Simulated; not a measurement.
# C₂H₆OSi₂: Born-Oppenheimer dynamics

Aim: follow C₂H₆OSi₂ for 50 steps with a Langevin thermostat (500 K) and see how far bonds stretch and how energy moves between motion and potential.

Program: an electronic-structure code, Gaussian basis. Level of theory: BLYP/6-31G*. These are calculated values, not measurements.

### Step 1. The geometry

The structure was relaxed beforehand with PBE0-D4 in a triple-zeta def2 set.

SMILES `O[SiH2]C#C[SiH3]`, 11 atoms, charge 0, spin multiplicity 1.

Atoms are counted from 1 here; the program's logs count them from 0.

Bond lengths: O1–Si2 1.641 Å, O1–H6 0.958 Å, Si2–C3 1.830 Å, Si2–H7 1.485 Å, Si2–H8 1.477 Å, C3–C4 1.215 Å, C4–Si5 1.826 Å, Si5–H9 1.483 Å, Si5–H10 1.483 Å, Si5–H11 1.483 Å. Angles: Si2–O1–H6 117.9°, O1–Si2–C3 111.3°, O1–Si2–H7 112.0°, O1–Si2–H8 106.2°, C3–Si2–H7 106.9°, C3–Si2–H8 109.7°, H7–Si2–H8 110.8°, Si2–C3–C4 179.3°, C3–C4–Si5 179.7°, C4–Si5–H9 109.2°, C4–Si5–H10 109.2°, C4–Si5–H11 109.0°, H9–Si5–H10 109.8°, H9–Si5–H11 109.7°, H10–Si5–H11 109.8°.

### Step 2. Dynamics

Input file in.yaml:

```yaml
crystal:
  periodic: [false, false, false]
  atoms:
    - {symbol: O, position_ang: [-1.914593, -1.887523, 1.499063]}
    - {symbol: Si, position_ang: [-0.322844, -1.495329, 1.576626]}
    - {symbol: C, position_ang: [0.129445, -0.290294, 0.275184]}
    - {symbol: C, position_ang: [0.424728, 0.521225, -0.579489]}
    - {symbol: Si, position_ang: [0.872811, 1.733012, -1.869745]}
    - {symbol: H, position_ang: [-2.553987, -1.174107, 1.511956]}
    - {symbol: H, position_ang: [0.036476, -0.879322, 2.878923]}
    - {symbol: H, position_ang: [0.421898, -2.754427, 1.369311]}
    - {symbol: H, position_ang: [1.607094, 2.861113, -1.246904]}
    - {symbol: H, position_ang: [1.730920, 1.073013, -2.883216]}
    - {symbol: H, position_ang: [-0.366647, 2.235540, -2.511109]}
basis:
  gaussian: {orbitals: "6-31G*"}
hamiltonian: {xc: {name: BLYP}}
md: {timestep: 0.5 fs, n_steps: 50, ensemble: nvt_langevin, temperature: 500, initial_velocities: maxwell_boltzmann, friction: 0.01, seed: 920}
```

Started as:

```sh
$ dft run in.yaml --threads 4 --pin off --events-out ev --progress --plain --max-ram 10444MiB
```

What it wrote:

```text
Functional definition: BLYP
  name "BLYP"
  cite "Becke, Phys. Rev. A 38, 3098 (1988) doi:10.1103/PhysRevA.38.3098"
  cite "Lee, Yang & Parr, Phys. Rev. B 37, 785 (1988) doi:10.1103/PhysRevB.37.785"
  parameter beta = 0.0042
  parameter a = 0.04918
  parameter b = 0.132
  parameter c = 0.2533
  parameter d = 0.349
  exchange = b88_x(beta = beta)
  correlation = lyp_c(a = a, b = b, c = c, d = d)
1137 factors; their error is unknown
mean field evaluation 1: about -19960.5435 eV, gradient 6.9e1 eV
mean field evaluation 2: about -19931.7564 eV, gradient 1.3e2 eV
mean field evaluation 4: about -19970.4651 eV, gradient 1.0e1 eV
mean field evaluation 8: about -19970.7372 eV, gradient 2.2e-1 eV
mean field evaluation 16: about -19970.6471 eV, gradient 2.2e-4 eV
mean field -19970.64710508 eV, -733.9077445211 hartree, gradient 2.8e-5 eV, S^2 0.000000; 0 other end points of the search recorded, 0 dependent functions left out
the calculation of the forces begins
reference -19970.64750987 eV, -733.9077593967 hartree; 27, 27 occupied and 68, 68 virtual orbitals, 1137 factors
md step     0: t =     0.00 fs  T =   454.5 K  F+E_penalty+E_count = -19970.64710508 eV  E_kin = 0.646300 eV  (28 SCF iters)
these checks for a lower state are left out or cut short: starts, cluster_reference, orbital_swaps, neighbouring_geometries, increment
1137 factors; their error is unknown
mean field -19970.64230323 eV, -733.9075680561 hartree, gradient 1.3e-5 eV, S^2 0.000000; 0 other end points of the search recorded, 0 dependent functions left out
the calculation of the forces begins
reference -19970.64270791 eV, -733.9075829279 hartree; 27, 27 occupied and 68, 68 virtual orbitals, 1137 factors
md step     1: t =     0.50 fs  T =   467.3 K  F+E_penalty+E_count = -19970.64230323 eV  E_kin = 0.664384 eV  (29 SCF iters)
these checks for a lower state are left out or cut short: starts, cluster_reference, orbital_swaps, neighbouring_geometries, increment
1137 factors; their error is unknown
mean field evaluation 32: about -19970.6322 eV, gradient 1.3e-5 eV
mean field -19970.63219667 eV, -733.9071966470 hartree, gradient 1.3e-5 eV, S^2 0.000000; 0 other end points of the search recorded, 0 dependent functions left out
the calculation of the forces begins
reference -19970.63260121 eV, -733.9072115134 hartree; 27, 27 occupied and 68, 68 virtual orbitals, 1137 factors
md step     2: t =     1.00 fs  T =   478.1 K  F+E_penalty+E_count = -19970.63219667 eV  E_kin = 0.679778 eV  (29 SCF iters)
[... from here on, the SCF cycles and remarks between the steps are left out ...]
md step     3: t =     1.50 fs  T =   468.9 K  F+E_penalty+E_count = -19970.61693836 eV  E_kin = 0.666730 eV  (30 SCF iters)
md step     4: t =     2.00 fs  T =   456.2 K  F+E_penalty+E_count = -19970.59818936 eV  E_kin = 0.648678 eV  (30 SCF iters)
md step     5: t =     2.50 fs  T =   462.2 K  F+E_penalty+E_count = -19970.57480243 eV  E_kin = 0.657209 eV  (29 SCF iters)
md step     6: t =     3.00 fs  T =   438.1 K  F+E_penalty+E_count = -19970.54870592 eV  E_kin = 0.622860 eV  (30 SCF iters)
md step     7: t =     3.50 fs  T =   400.9 K  F+E_penalty+E_count = -19970.52089395 eV  E_kin = 0.570049 eV  (29 SCF iters)
md step     8: t =     4.00 fs  T =   378.7 K  F+E_penalty+E_count = -19970.49178013 eV  E_kin = 0.538438 eV  (29 SCF iters)
md step     9: t =     4.50 fs  T =   354.1 K  F+E_penalty+E_count = -19970.46610682 eV  E_kin = 0.503515 eV  (30 SCF iters)
md step    10: t =     5.00 fs  T =   314.7 K  F+E_penalty+E_count = -19970.44692364 eV  E_kin = 0.447398 eV  (29 SCF iters)
md step    11: t =     5.50 fs  T =   304.7 K  F+E_penalty+E_count = -19970.43262683 eV  E_kin = 0.433229 eV  (29 SCF iters)
md step    12: t =     6.00 fs  T =   301.2 K  F+E_penalty+E_count = -19970.42075545 eV  E_kin = 0.428278 eV  (30 SCF iters)
md step    13: t =     6.50 fs  T =   283.0 K  F+E_penalty+E_count = -19970.40927544 eV  E_kin = 0.402418 eV  (30 SCF iters)
md step    14: t =     7.00 fs  T =   264.8 K  F+E_penalty+E_count = -19970.39496043 eV  E_kin = 0.376485 eV  (30 SCF iters)
md step    15: t =     7.50 fs  T =   237.4 K  F+E_penalty+E_count = -19970.37892063 eV  E_kin = 0.337510 eV  (30 SCF iters)
md step    16: t =     8.00 fs  T =   236.8 K  F+E_penalty+E_count = -19970.36399532 eV  E_kin = 0.336653 eV  (30 SCF iters)
md step    17: t =     8.50 fs  T =   244.3 K  F+E_penalty+E_count = -19970.35033830 eV  E_kin = 0.347325 eV  (30 SCF iters)
md step    18: t =     9.00 fs  T =   220.9 K  F+E_penalty+E_count = -19970.34042665 eV  E_kin = 0.314089 eV  (29 SCF iters)
md step    19: t =     9.50 fs  T =   229.5 K  F+E_penalty+E_count = -19970.33689940 eV  E_kin = 0.326342 eV  (29 SCF iters)
md step    20: t =    10.00 fs  T =   234.5 K  F+E_penalty+E_count = -19970.33904951 eV  E_kin = 0.333378 eV  (30 SCF iters)
md step    21: t =    10.50 fs  T =   247.8 K  F+E_penalty+E_count = -19970.34654822 eV  E_kin = 0.352371 eV  (30 SCF iters)
md step    22: t =    11.00 fs  T =   263.8 K  F+E_penalty+E_count = -19970.35720612 eV  E_kin = 0.375043 eV  (30 SCF iters)
md step    23: t =    11.50 fs  T =   269.9 K  F+E_penalty+E_count = -19970.36885582 eV  E_kin = 0.383822 eV  (30 SCF iters)
md step    24: t =    12.00 fs  T =   258.6 K  F+E_penalty+E_count = -19970.38087455 eV  E_kin = 0.367694 eV  (29 SCF iters)
md step    25: t =    12.50 fs  T =   251.1 K  F+E_penalty+E_count = -19970.39200784 eV  E_kin = 0.357075 eV  (30 SCF iters)
md step    26: t =    13.00 fs  T =   261.6 K  F+E_penalty+E_count = -19970.40217116 eV  E_kin = 0.371926 eV  (30 SCF iters)
md step    27: t =    13.50 fs  T =   255.3 K  F+E_penalty+E_count = -19970.41244993 eV  E_kin = 0.363027 eV  (32 SCF iters)
md step    28: t =    14.00 fs  T =   262.0 K  F+E_penalty+E_count = -19970.42336762 eV  E_kin = 0.372577 eV  (32 SCF iters)
md step    29: t =    14.50 fs  T =   273.4 K  F+E_penalty+E_count = -19970.43447838 eV  E_kin = 0.388740 eV  (31 SCF iters)
md step    30: t =    15.00 fs  T =   309.1 K  F+E_penalty+E_count = -19970.44579532 eV  E_kin = 0.439515 eV  (30 SCF iters)
md step    31: t =    15.50 fs  T =   310.8 K  F+E_penalty+E_count = -19970.45408527 eV  E_kin = 0.441928 eV  (31 SCF iters)
md step    32: t =    16.00 fs  T =   325.0 K  F+E_penalty+E_count = -19970.45795944 eV  E_kin = 0.462148 eV  (31 SCF iters)
md step    33: t =    16.50 fs  T =   328.3 K  F+E_penalty+E_count = -19970.45829878 eV  E_kin = 0.466769 eV  (31 SCF iters)
md step    34: t =    17.00 fs  T =   341.5 K  F+E_penalty+E_count = -19970.45651790 eV  E_kin = 0.485576 eV  (31 SCF iters)
md step    35: t =    17.50 fs  T =   343.5 K  F+E_penalty+E_count = -19970.45323855 eV  E_kin = 0.488429 eV  (31 SCF iters)
md step    36: t =    18.00 fs  T =   346.9 K  F+E_penalty+E_count = -19970.44843933 eV  E_kin = 0.493228 eV  (31 SCF iters)
md step    37: t =    18.50 fs  T =   337.3 K  F+E_penalty+E_count = -19970.44103805 eV  E_kin = 0.479651 eV  (28 SCF iters)
md step    38: t =    19.00 fs  T =   329.3 K  F+E_penalty+E_count = -19970.42903663 eV  E_kin = 0.468204 eV  (31 SCF iters)
md step    39: t =    19.50 fs  T =   296.9 K  F+E_penalty+E_count = -19970.41250110 eV  E_kin = 0.422215 eV  (31 SCF iters)
md step    40: t =    20.00 fs  T =   258.6 K  F+E_penalty+E_count = -19970.39210211 eV  E_kin = 0.367633 eV  (31 SCF iters)
md step    41: t =    20.50 fs  T =   237.7 K  F+E_penalty+E_count = -19970.36971520 eV  E_kin = 0.337977 eV  (31 SCF iters)
md step    42: t =    21.00 fs  T =   217.4 K  F+E_penalty+E_count = -19970.34917371 eV  E_kin = 0.309124 eV  (31 SCF iters)
md step    43: t =    21.50 fs  T =   210.2 K  F+E_penalty+E_count = -19970.33074725 eV  E_kin = 0.298931 eV  (31 SCF iters)
md step    44: t =    22.00 fs  T =   210.9 K  F+E_penalty+E_count = -19970.31522166 eV  E_kin = 0.299859 eV  (31 SCF iters)
md step    45: t =    22.50 fs  T =   195.5 K  F+E_penalty+E_count = -19970.30405637 eV  E_kin = 0.277921 eV  (31 SCF iters)
md step    46: t =    23.00 fs  T =   203.5 K  F+E_penalty+E_count = -19970.29588027 eV  E_kin = 0.289386 eV  (31 SCF iters)
md step    47: t =    23.50 fs  T =   228.8 K  F+E_penalty+E_count = -19970.28954069 eV  E_kin = 0.325374 eV  (31 SCF iters)
md step    48: t =    24.00 fs  T =   237.2 K  F+E_penalty+E_count = -19970.28298417 eV  E_kin = 0.337255 eV  (31 SCF iters)
md step    49: t =    24.50 fs  T =   236.3 K  F+E_penalty+E_count = -19970.27610119 eV  E_kin = 0.335990 eV  (31 SCF iters)
these checks for a lower state are left out or cut short: starts, cluster_reference, orbital_swaps, neighbouring_geometries, increment
1137 factors; their error is unknown
mean field -19970.27145619 eV, -733.8939396787 hartree, gradient 9.1e-6 eV, S^2 0.000000; 0 other end points of the search recorded, 0 dependent functions left out
the calculation of the forces begins
reference -19970.27186295 eV, -733.8939546271 hartree; 27, 27 occupied and 68, 68 virtual orbitals, 1137 factors
1137 factors; their error is unknown
mean field evaluation 416: about -19970.2715 eV, gradient 1.9e-2 eV
mean field -19970.27145619 eV, -733.8939396787 hartree, gradient 9.3e-6 eV, S^2 0.000000; 1 other end points of the search recorded, 0 dependent functions left out
the calculation of the forces begins
reference -19970.27186295 eV, -733.8939546271 hartree; 27, 27 occupied and 68, 68 virtual orbitals, 1137 factors
md step    50: t =    25.00 fs  T =   232.0 K  F+E_penalty+E_count = -19970.27145619 eV  E_kin = 0.329828 eV  (28 SCF iters)
Total energy: -19970.27186295 eV, -733.8939546271 hartree
Atom 0 at    -1.933868    -1.855130     1.454710 Å, force     2.394147    -1.481956     0.649164 eV/Å
Atom 1 at    -0.198679    -1.570177     1.563974 Å, force    -2.054783     0.267588    -0.773183 eV/Å
Atom 2 at     0.020587    -0.265345     0.250512 Å, force     0.623175    -0.045940     0.212100 eV/Å
Atom 3 at     0.264852     0.572012    -0.629282 Å, force    -0.182604    -1.114041     0.776082 eV/Å
Atom 4 at     0.813601     1.709371    -1.900415 Å, force    -0.325286     0.402005    -1.225788 eV/Å
Atom 5 at    -2.500081    -1.097540     1.338139 Å, force    -0.424803     1.151695    -0.150806 eV/Å
Atom 6 at     0.281691    -1.097797     2.908275 Å, force    -0.101468     0.042231    -0.152308 eV/Å
Atom 7 at     0.551399    -2.836303     1.218131 Å, force    -0.363628     0.280041     0.027674 eV/Å
Atom 8 at     1.024877     2.997570    -1.178017 Å, force     0.564619     0.095108    -0.224049 eV/Å
Atom 9 at     1.831230     1.090791    -2.857577 Å, force     0.143893     0.358698     0.746647 eV/Å
Atom 10 at    -0.262566     1.991061    -2.899258 Å, force    -0.273264     0.044572     0.114468 eV/Å
Dipole moment:     0.121627     0.224991     0.060285 e Å
```

Run time: 53 s. Hardware: 4 threads of Arm Neoverse V1, shared host; peak memory 0.56 GiB.

### Step 3. Frames and traces

Every 4 steps, with energies from the start:

```tsv
time (fs)	T (K)	potential (meV)	O1–Si2 (Å)
0.0	455	0.0	1.641
2.0	456	48.9	1.635
4.0	379	155.3	1.635
6.0	301	226.4	1.643
8.0	237	283.1	1.658
10.0	234	308.1	1.681
12.0	259	266.2	1.706
14.0	262	223.7	1.726
16.0	325	189.1	1.742
18.0	347	198.7	1.756
20.0	259	255.0	1.765
22.0	211	331.9	1.768
24.0	237	364.1	1.764
```

Positions (Å) and forces (eV/Å) at 25.0 fs:

```xyz
11

O    -1.934   -1.855    1.455    2.394   -1.482    0.649
Si   -0.199   -1.570    1.564   -2.055    0.268   -0.773
C     0.021   -0.265    0.251    0.623   -0.046    0.212
C     0.265    0.572   -0.629   -0.183   -1.114    0.776
Si    0.814    1.709   -1.900   -0.325    0.402   -1.226
H    -2.500   -1.098    1.338   -0.425    1.152   -0.151
H     0.282   -1.098    2.908   -0.101    0.042   -0.152
H     0.551   -2.836    1.218   -0.364    0.280    0.028
H     1.025    2.998   -1.178    0.565    0.095   -0.224
H     1.831    1.091   -2.858    0.144    0.359    0.747
H    -0.263    1.991   -2.899   -0.273    0.045    0.114
```

### Step 4. What came out

```
                         quantity                          value
                           length             50 steps of 0.5 fs
temperature, first and last frame                     455, 232 K
         temperature, second half  mean 271 K, from 195 to 347 K
           swing of the potential                        376 meV
                  range of O1–Si2               1.635 to 1.768 Å
```

From 455 K at the start the temperature swings between 195 and 478 K: with 11 atoms it has no steady value yet; energy flows between kinetic and potential parts, and any thermostat adds or takes heat. O1–Si2 swings most, by 0.13 Å; no bond breaks. A run of 25 fs gives no averages.
